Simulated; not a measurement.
# BaO: response to strain

Aim: deform BaO (equal xx and yy strain of +3 %) and compute stress, forces and field gradients with LAPW, PAW and all-electron datasets made for the crystal.

Method: DFT LDA, scalar-relativistic.

## 1. Starting point

It takes space group Fm-3m (No. 225, cubic). The conventional cell has a = 5.500 Å, b = 5.500 Å, c = 5.500 Å, α = 90.00°, β = 90.00°, γ = 90.00°. Around Ba (site symmetry m-3m) lie 6 O at 2.75 Å. Around O (site symmetry m-3m) lie 6 Ba at 2.75 Å.

Structure file:

```xyz
2
Lattice="0.0000 2.7500 2.7500 2.7500 0.0000 2.7500 2.7500 2.7500 0.0000" Properties=species:S:1:pos:R:3 pbc="T T T"
Ba    0.0000    0.0000    0.0000
O     2.7500    2.7500    2.7500
```

Atoms are numbered in the order of the input: Ba1, O2.

## 2. The deformed structure

Space group Fm-3m before, I4/mmm after.

## 3. All-electron LAPW

input.yaml

```yaml
crystal:
  lattice:
    - [0.0, 2.8325, 2.75]
    - [2.8325, 0.0, 2.75]
    - [2.8325, 2.8325, 0.0]
  atoms:
    - { symbol: Ba, position: [0.0, 0.0, 0.0] }
    - { symbol: O, position: [0.5, 0.5, 0.5] }
kpoints:
  mp_grid: { grid: [8, 8, 8] }
  band_path:
    path:
      - [0.0, 0.0, 0.0]
      - [0.0, 0.5, 0.5]
      - [0.25, 0.75, 0.5]
      - [0.0, 0.5, 0.0]
      - [0.0, 0.0, 0.0]
      - [0.5, 0.5, 0.0]
      - [0.3826125, 0.6173875, 0.0]
      - [-0.3826125, 0.3826125, 0.0]
      - [0.0, 0.0, 0.0]
    npoints: 5
scf:
  occupations: { method: fermi_dirac, width: 0.02 }
hamiltonian:
  xc: lda
  pseudopotentials: { kind: all_electron, lapw: { basis_error: 0.0005 } }
output:
  forces: true
  stress: true
  eigenvalues: true
```

Started as:

```bash
$ dft run input.yaml --threads 1 --pin off --max-ram 3072MiB --backend cpu --events-out ev --progress --plain --runs-dir out
```

Standard output, shortened:

```text
LAPW: plane waves up to 7.497 Å⁻¹, error target 5.0e-4 eV per atom; small_component_spin mean_spin; O in spheres of 1.294 Å, 6 of its electrons in bands, Dirac shells []; Ba in spheres of 1.456 Å, 28 of its electrons in bands, Dirac shells []
[...]
Pseudopotentials: kind: all_electron
Pseudopotential: Ba, LAPW, valence charge 28, Koelling and Harmon's equation, gaussian nucleus
Pseudopotential: O, LAPW, valence charge 6, Koelling and Harmon's equation, gaussian nucleus
Functional definition: SPW92
[...]
Crystal: 2 atoms, lattice volume = 44.127 Å³
Basis set: ecut = 214.1195223816418 eV, 323 PW (Γ), exchange–correlation at level 2
Bands: 21, of which v1, the nominal top of the filled ones, is band 17 counted from 1 (16 counted from 0)
Symmetry: 16 space group operations
Space group: I4/mmm (ITA 139), of the structure as read, at distance tolerance 3.5e-5 Å
k-points: 59 of 512
[...]
SCF iter   1: F=—  HF=-223243.885397 eV  |F-HF|=—  |Δ(HF+E_count)|=         —  Δρ=6.22e-2  dr2=3.11e0  ethr=9.15e-3  ⟨swp⟩=2.0  Hψ=8423  notcnv=0
[...]
the basis was enlarged: its passes take 138.3 KiB over the memory plan, 1 of 1 planned eigensolver slots
[...]
SCF iter   9: F=-223241.427845 eV  HF=-223241.427845 eV  |F-HF|=2.71e-9  |Δ(HF+E_count)|=   8.81e-7  Δρ=2.06e-6  dr2=3.78e-9  ethr=5.63e-9  ⟨swp⟩=2.6  Hψ=3993  notcnv=0
[...]
NSCF: frozen V_eff on 41 k-points
SCF converged after 9 iterations
Free energy (F): -223241.427845 eV
[...]
E sigma→0 (E₀):  -223241.427845 eV
Fermi energy:    11.370125 eV
[...]
--- Forces (eV/Å), atoms counted from 1 ---
  atom   1  Ba    -0.00000000     0.00000000     0.00000000
  atom   2  O      0.00000000    -0.00000000    -0.00000000
[...]
--- Stress (GPa, compression-positive) ---
       -6.978795       0.000000      -0.000000
        0.000000      -6.978795      -0.000000
       -0.000000      -0.000000      -5.392355
  P = ⅓ Tr σ = -6.4500 GPa (-64.500 kbar)
--- Band table (eV; the first three rows and the last of 59) ---
  k-point 0: bands = ["-224.2718", "-161.6583", "-161.6583", "-161.6497", "-70.7988", "-70.7924", "-70.7924", "-70.7889", "-70.7793", "-15.4143", "-4.2677", "0.0663", "0.0663", "0.0671", "9.9264", "9.9264", "10.0559", "13.5142", "14.9663", "14.9663", "15.1723"]
[...]
```

Run time: 7.4 s. Hardware: 1 thread of Intel Xeon 6975P-C (Granite Rapids), shared host; peak memory 0.34 GiB.

Read from it: pressure -6.45 GPa; gap 1.85 eV, direct at M.

## 4. PAW with frozen cores

input.yaml

```yaml
crystal:
  lattice:
    - [0.0, 2.8325, 2.75]
    - [2.8325, 0.0, 2.75]
    - [2.8325, 2.8325, 0.0]
  atoms:
    - { symbol: Ba, position: [0.0, 0.0, 0.0] }
    - { symbol: O, position: [0.5, 0.5, 0.5] }
kpoints:
  mp_grid: { grid: [8, 8, 8] }
scf:
  occupations: { method: fermi_dirac, width: 0.02 }
hamiltonian:
  xc: lda
  pseudopotentials: { kind: paw }
output:
  forces: true
  stress: true
  eigenvalues: true
  efg: { contact_densities: true }
  write_density: true
  write_potential: true
  elf: true
  volumetric_format: npy
```

Started as:

```bash
$ dft run input.yaml --threads 1 --pin off --max-ram 3072MiB --backend cpu --events-out ev --progress --plain --runs-dir out
```

Standard output, shortened:

```text
Ba: output.efg is read without spin–orbit coupling, which moves field gradients at and beside such atoms by some per cent and up to a factor of two; PAW files take it under magnetization.noncollinear and magnetization.spin_orbit
[...]
Pseudopotentials: kind: paw
Pseudopotential: Ba, paw, valence charge 10, recommended cutoff 420 eV (normal)
Pseudopotential: O, paw, valence charge 6, recommended cutoff 420 eV (normal)
[... 1 set-up line as earlier in the session ...]
[...]
Crystal: 2 atoms, lattice volume = 44.127 Å³
Basis set: ecut = 420 eV, 877 PW (Γ)
Bands: 12, of which v1, the nominal top of the filled ones, is band 8 counted from 1 (7 counted from 0)
[... 2 set-up lines as earlier in the session ...]
k-points: 59 of 512
[...]
Fermi energy:    8.723707 eV
[...]
--- Forces (eV/Å), atoms counted from 1 ---
  atom   1  Ba     0.00000000     0.00000000     0.00000000
  atom   2  O      0.00000000    -0.00000000    -0.00000000
[...]
--- Stress (GPa, compression-positive) ---
       -6.991211       0.000000      -0.000000
        0.000000      -6.991211      -0.000000
       -0.000000      -0.000000      -5.409906
  P = ⅓ Tr σ = -6.4641 GPa (-64.641 kbar)
--- PAW observables at the nuclei: V_zz in 10²¹ V/m², potentials from the cell's mean, atoms counted from 1 ---
  atom   1  Ba V_zz =    -4.300025   η = 0.0000   by run symmetry: allowed
            electrostatic potential = -9625.426315 V   contact ρ = 2057497.832246 e/Å³
  atom   2  O  V_zz =    -1.074554   η = 0.0000   by run symmetry: allowed
            electrostatic potential = -626.478626 V   contact ρ = 2126.244580 e/Å³
--- Band table (eV; the first three rows and the last of 59) ---
  k-point 0: bands = ["-18.0622", "-6.9154", "-2.5810", "-2.5810", "-2.5798", "7.2795", "7.2795", "7.4084", "10.8663", "12.3205", "12.3205", "12.5261"]
[...]
```

It took 5.6 s on 1 thread of Intel Xeon 6975P-C (Granite Rapids), shared host; peak memory 0.41 GiB.

In short: pressure -6.46 GPa; gap on the k mesh 1.85 eV; Vzz Ba1 -4.30 (η = 0.00), O2 -1.07 (η = 0.00) (10²¹ V/m²).

The fields are shown in the conventional cell of this run's space group, carried over from its grid by interpolation.

Density in a lattice plane of the grid's cell (edges 4.01 and 5.50 Å, at 0.000 of the third edge), which holds Ba and O.

Ten even steps from '0' (0.02 e/Å³) to '9' (7.39 e/Å³):
```
011110000000001111
111100000000000111
111000000000000011
000000000000000000
000000000000000000
000000000000000000
000000000000000000
321000000000000012
763100000000000136
985100000000000158
763100000000000136
321000000000000012
000000000000000000
000000000000000000
000000000000000000
000000000000000000
111000000000000011
111100000000000111
011110000000001111
001110000000001110
```
Columns run along the first of these edges and rows up along the second, over one cell in 18 and 20 even steps from the bottom left corner. Atoms in the plane (fractional): Ba at (0.00, 0.00), O at (0.00, 0.50).

ELF in the same plane.

Ten even steps from ' ' (0.01) to '@' (0.87):
```
  ..**@@@@%%==..      ..==%%@@@@**..
**##@@@@@@##--          --##@@@@@@##
@@@@@@@@##==..          ..==##@@@@@@
##****==--..              ..--==****
........                      ......
----::::....              ....::::--
%%%%##**==--..          ..--==**##%%
@@@@@@%%##==::          ::==##%%@@@@
**##@@@@%%++::          ::++%%@@@@##
::++%%@@%%++::          ::++%%@@%%++
**##@@@@%%++::          ::++%%@@@@##
@@@@@@%%##==::          ::==##%%@@@@
%%%%##**==--..          ..--==**##%%
----::::....              ....::::--
........                      ......
##****==--..              ..--==****
@@@@@@@@##==..          ..==##@@@@@@
**##@@@@@@##--          --##@@@@@@##
  ..**@@@@%%==..      ..==%%@@@@**..
    --%%@@%%==..      ..==%%@@%%--  
```
Columns run along the first of these edges and rows up along the second, over one cell in 18 and 20 even steps from the bottom left corner. Atoms in the plane (fractional): Ba at (0.00, 0.00), O at (0.00, 0.50).

Both are smooth fields of the valence electrons: close to the nuclei they are not physical.

The highest ELF values outside the cores: 0.83 in the shell around O, 0.6 Å from O.

## 5. Datasets made for this crystal

Edit input.yaml of step 4 so:

```diff
@@ -14,3 +14,3 @@
   xc: lda
-  pseudopotentials: { kind: paw }
+  pseudopotentials: { kind: all_electron, datasets: crystal }
 output:
@@ -20,5 +20 @@
   efg: { contact_densities: true }
-  write_density: true
-  write_potential: true
-  elf: true
-  volumetric_format: npy
```

Started as:

```bash
$ dft run input.yaml --threads 1 --pin off --max-ram 3072MiB --backend cpu --events-out ev --progress --plain --runs-dir out
```

Standard output, shortened:

```text
[...]
Ba: output.efg is read without spin–orbit coupling, which moves field gradients at and beside such atoms by some per cent and up to a factor of two; PAW files take it under magnetization.noncollinear and magnetization.spin_orbit
[...]
[... 1 set-up line as earlier in the session ...]
Pseudopotential: Ba, paw, valence charge 10, recommended cutoff 300 eV (normal), Koelling and Harmon's equation, gaussian nucleus
Pseudopotential: O, paw, valence charge 6, recommended cutoff 300 eV (normal), Koelling and Harmon's equation, gaussian nucleus
[... 1 set-up line as earlier in the session ...]
[...]
Crystal: 2 atoms, lattice volume = 44.127 Å³
Basis set: ecut = 300 eV, 535 PW (Γ)
Bands: 12, of which v1, the nominal top of the filled ones, is band 8 counted from 1 (7 counted from 0)
[... 2 set-up lines as earlier in the session ...]
[...]
--- Forces (eV/Å), atoms counted from 1 ---
  atom   1  Ba     0.00000000     0.00000000     0.00000000
  atom   2  O      0.00000000    -0.00000000    -0.00000000
[...]
--- Stress (GPa, compression-positive) ---
       -6.979829       0.000000      -0.000000
        0.000000      -6.979829      -0.000000
       -0.000000      -0.000000      -5.394278
  P = ⅓ Tr σ = -6.4513 GPa (-64.513 kbar)
--- PAW observables at the nuclei: V_zz in 10²¹ V/m², potentials from the cell's mean, atoms counted from 1 ---
  atom   1  Ba V_zz =    -4.360687   η = 0.0000   by run symmetry: allowed
            electrostatic potential = -9620.425178 V   contact ρ = 2057083.351580 e/Å³
  atom   2  O  V_zz =    -1.071007   η = 0.0000   by run symmetry: allowed
            electrostatic potential = -624.485572 V   contact ρ = 2126.763859 e/Å³
--- Band table (eV; the first three rows and the last of 59) ---
  k-point 0: bands = ["-15.4141", "-4.2677", "0.0665", "0.0665", "0.0672", "9.9264", "9.9264", "10.0558", "13.5142", "14.9663"]
[...]
```

Run time: 6.9 s. Hardware: 1 thread of Intel Xeon 6975P-C (Granite Rapids), shared host; peak memory 0.53 GiB.

In short: pressure -6.45 GPa; gap on the k mesh 1.85 eV; Vzz Ba1 -4.36 (η = 0.00), O2 -1.07 (η = 0.00) (10²¹ V/m²).

## 6. Side by side

Stress (GPa, compression positive):

```
          method     xx     yy     zz    yz    xz    xy
            LAPW  -6.98  -6.98  -5.39  0.00  0.00  0.00
             PAW  -6.99  -6.99  -5.41  0.00  0.00  0.00
crystal datasets  -6.98  -6.98  -5.39  0.00  0.00  0.00
```

| method | pressure (GPa) | gap on the k mesh (eV) | Vzz Ba1 (10²¹ V/m²) | Vzz O2 (10²¹ V/m²) | SCF cycles, all passes |
| --- | --- | --- | --- | --- | --- |
| LAPW | -6.45 | 1.85 | – | – | 9 |
| PAW | -6.46 | 1.85 | -4.30 | -1.07 | 6 |
| crystal datasets | -6.45 | 1.85 | -4.36 | -1.07 | 11 |

## 7. Outcome

| quantity | value |
| --- | --- |
| pressure | LAPW -6.45, PAW -6.46, crystal datasets -6.45 GPa |
| largest shear or deviatoric stress (LAPW) | 1.06 GPa |

In words: The largest part of the stress beyond the pressure is 1.06 GPa in size, in the zz component; the atoms are carried along and not relaxed. No run of the undeformed cell stands beside it, so the pressure holds what the given cell had before the change. PAW: stress within 0.02 GPa of LAPW. Crystal datasets: stress within 0.01 GPa of LAPW. Spin-orbit coupling is left out, though the cell holds Ba; in elements this heavy it can shift bands and gaps by tenths of an eV.

These are semilocal Kohn-Sham gaps, which aren't the measured quantity. Such gaps usually fall short of the measured ones.
